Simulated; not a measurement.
# GaP: a test of stability by relaxation

Aim: for GaP, disturb the structure and relax it again.

Program: an electronic-structure code. Level of theory: DFT r2SCAN, scalar-relativistic, plane waves, PAW. These are calculated values, not measurements.

2 further runs of the same task are left out: 2 set aside as unsound or not needed.

## 1. The structure to begin with

Symmetry: F-43m, No. 216, cubic system. Conventional cell: a = 5.451 Å, b = 5.451 Å, c = 5.451 Å, α = 90.00°, β = 90.00°, γ = 90.00°. Ga (site symmetry -43m) has 4 P at 2.36 Å as nearest neighbours. P (site symmetry -43m) is surrounded by 4 Ga at 2.36 Å.

Structure file:

```xyz
4
Lattice="0.0000 -2.7252 -2.7252 0.0000 2.7252 -2.7252 5.4505 0.0000 0.0000" Properties=species:S:1:pos:R:3 pbc="T T T"
Ga    2.7252    0.0000   -2.7252
Ga    0.0000    0.0000    0.0000
P     1.3626    1.3626   -1.3626
P     4.0879   -1.3626   -1.3626
```

It is built from the cell relaxed beforehand with the same method (20.24 Å³/atom).

## 2. The undisturbed cell

input.yaml reads:

```yaml
crystal:
  lattice:
    - [0.0, -2.72525, -2.72525]
    - [0.0, 2.72525, -2.72525]
    - [5.4505, 0.0, 0.0]
  atoms:
    - { symbol: Ga, position: [0.5, 0.5, 0.5] }
    - { symbol: Ga, position: [0.0, 0.0, 0.0] }
    - { symbol: P, position: [0.0, 0.5, 0.25] }
    - { symbol: P, position: [0.5, 0.0, 0.75] }
basis:
  ecutwfc: 500
kpoints:
  mp_grid: { grid: [6, 6, 4] }
hamiltonian:
  xc: r2scan
scf:
  occupations: { method: gaussian, width: 0.05 }
output:
  forces: true
  stress: true
  eigenvalues: true
```

The run is started by

```bash
$ dft run input.yaml --threads 1 --pin off --max-ram 2560MiB --backend cpu --events-out ev --progress --plain --runs-dir out
```

What it wrote, shortened:

```text
Warning: RAYON_NUM_THREADS=1 ignored (pool sized by the plan → 1); use --threads N
[...]
Pseudopotentials: kind: paw
Pseudopotential: Ga, paw, valence charge 13, recommended cutoff 500 eV (meta_gga), Ga.paw
Pseudopotential: P, paw, valence charge 5, recommended cutoff 500 eV (meta_gga), P.paw
Functional definition: r2SCAN
[...]
Crystal: 4 atoms, lattice volume = 80.962 Å³
Basis set: ecut = 500 eV, 1999 PW (Γ), exchange–correlation on 120×120×160 points (64 copies of the dense FFT grid, shifted against one another)
Bands: 22, of which v1, the nominal top of the filled ones, is band 18 counted from 1 (17 counted from 0)
Symmetry: 16 space group operations
Space group: F-43m (ITA 216), of the structure as read, at distance tolerance 4.3e-5 Å
k-points: 30 of 144 (time reversal used)
[...]
SCF iter   1: F=—  HF=-9100.942106 eV  |F-HF|=—  |Δ(HF+E_count)|=         —  Δρ=8.64e-3  dr2=3.64e-2  dr2_τ=1.47e-2  ethr=1.77e-3  ⟨swp⟩=6.4  Hψ=3344  notcnv=0
[...]
SCF iter   6: F=-9100.959832 eV  HF=-9100.959832 eV  |F-HF|=1.71e-8  |Δ(HF+E_count)|=   1.85e-6  Δρ=7.10e-6  dr2=7.21e-8  dr2_τ=3.14e-9  ethr=2.78e-10  ⟨swp⟩=5.2  Hψ=3736  notcnv=0
[...]
SCF converged after 6 iterations
Free energy (F): -9100.959832 eV
[...]
E sigma→0 (E₀):  -9100.959832 eV
Fermi energy:    7.848333 eV
[...]
--- Forces (eV/Å), atoms counted from 1 ---
  atom   1  Ga     0.00000000     0.00000000    -0.00000000
  atom   2  Ga     0.00000000     0.00000000    -0.00000000
  atom   3  P     -0.00000000     0.00000000     0.00000000
  atom   4  P     -0.00000000    -0.00000000     0.00000000
[...]
--- Stress (GPa, compression-positive) ---
       -0.034695       0.000000      -0.000000
        0.000000       0.093935      -0.000000
        0.000000      -0.000000       0.093935
  P = ⅓ Tr σ = 0.0511 GPa (0.511 kbar)
--- Band table (eV; the first three rows and the last of 30) ---
  k-point 0: bands = ["-8.2200", "-8.0888", "-8.0888", "-8.0883", "-8.0185", "-8.0185", "-8.0143", "-7.9766", "-7.9758", "-7.9526", "-6.1251", "-3.0279", "-0.0584", "4.0964", "4.0964", "6.9008", "6.9008", "6.9008", "8.8088", "8.9926", "9.2660", "11.0726"]
[...]
```

It took 19 s on 1 thread of Intel Xeon at 2.50GHz (Skylake/Cascade Lake), shared host; peak memory 0.49 GiB.

The cell is repeated 2 times, 4 atoms in all. Reference values: F = -9100.9598 eV; pressure 0.05 GPa; largest force 0.000 eV/Å; gap on the mesh 1.89 eV.

## 3. Breaking the symmetry

All atoms moved at random, sigma 0.4 Å a component, cell strained at random, sigma 0.06. Displacements in the unstrained cell, with the mean shift removed:

```
atom  ux (Å)  uy (Å)  uz (Å)
 Ga1  -0.053  -0.087  -0.323
 Ga2  -0.695  -0.227  -0.126
  P3   0.662  -0.353   0.285
  P4   0.085   0.667   0.164
```

Strain (xx, yy, zz, yz, xz, xy; engineering shear): (-0.0043, 0.0851, 0.0498, 0.2694, 0.2053, -0.0792).

## 4. Single point of the disturbed structure

input.yaml reads:

```yaml
crystal:
  lattice:
    - [-0.1717149909, -3.3241948257, -3.2281952579]
    - [-0.3876754759, 2.5899641381, -2.4939645703]
    - [5.4270346246, -0.215960485, 0.5593904667]
  atoms:
    - { symbol: Ga, position: [0.575173813, 0.5432625987, 0.4903467169] }
    - { symbol: Ga, position: [0.0646827377, -0.0184742005, -0.1275239354] }
    - { symbol: P, position: [0.0125136951, 0.3828906131, 0.3715173867] }
    - { symbol: P, position: [0.3476297542, 0.0923209887, 0.7656598318] }
basis:
  ecutwfc: 500
kpoints:
  mp_grid: { grid: [6, 6, 4] }
hamiltonian:
  xc: r2scan
scf:
  occupations: { method: gaussian, width: 0.05 }
output:
  forces: true
  stress: true
  eigenvalues: true
```

The run is started by

```bash
$ dft run input.yaml --threads 1 --pin off --max-ram 2560MiB --backend cpu --events-out ev --progress --plain --runs-dir out
```

What it wrote, shortened:

```text
Warning: RAYON_NUM_THREADS=1 ignored (pool sized by the plan → 1); use --threads N
[...]
[... 4 set-up lines as earlier in the session ...]
[...]
Crystal: 4 atoms, lattice volume = 89.220 Å³
Basis set: ecut = 500 eV, 2275 PW (Γ), exchange–correlation on 144×108×160 points (64 copies of the dense FFT grid, shifted against one another)
Bands: 22, of which v1, the nominal top of the filled ones, is band 18 counted from 1 (17 counted from 0)
Symmetry: 1 space group operations
Space group: P1 (ITA 1), of the structure as read, at distance tolerance 4.5e-5 Å
k-points: 76 of 144 (time reversal used)
[...]
SCF iter   1: F=—  HF=-9088.350456 eV  |F-HF|=—  |Δ(HF+E_count)|=         —  Δρ=8.19e-3  dr2=6.65e-2  dr2_τ=6.98e-2  ethr=1.77e-3  ⟨swp⟩=6.9  Hψ=9466  notcnv=0
[...]
SCF iter   8: F=-9088.364332 eV  HF=-9088.364332 eV  |F-HF|=1.44e-8  |Δ(HF+E_count)|=   1.18e-7  Δρ=5.86e-6  dr2=4.64e-8  dr2_τ=6.87e-10  ethr=2.78e-10  ⟨swp⟩=8.9  Hψ=9524  notcnv=0
[...]
SCF converged after 8 iterations
Free energy (F): -9088.364332 eV
[...]
E sigma→0 (E₀):  -9088.362681 eV
Entropy (-TS):   -0.003302 eV (-0.825 meV/atom)
Fermi energy:    6.116121 eV
[...]
--- Forces (eV/Å), atoms counted from 1 ---
  atom   1  Ga     0.78399330     1.38106532     1.00274451
  atom   2  Ga    16.44865260    14.77108016    27.96033048
  atom   3  P     -1.75147711    -1.25377216     0.01081685
  atom   4  P    -15.48124182   -14.89844122   -28.97395194
[...]
--- Stress (GPa, compression-positive) ---
       12.823103      14.936228      33.098106
       14.936228      14.201836      32.107996
       33.098107      32.107995      60.722451
  P = ⅓ Tr σ = 29.2491 GPa (292.491 kbar)
--- Band table (eV; the first three rows and the last of 76) ---
[... band rows left out ...]
[...]
```

Wall time 60 s (1 thread of Intel Xeon at 2.50GHz (Skylake/Cascade Lake), shared host); peak memory 0.55 GiB.

(Part 1 of 2 ends here.)
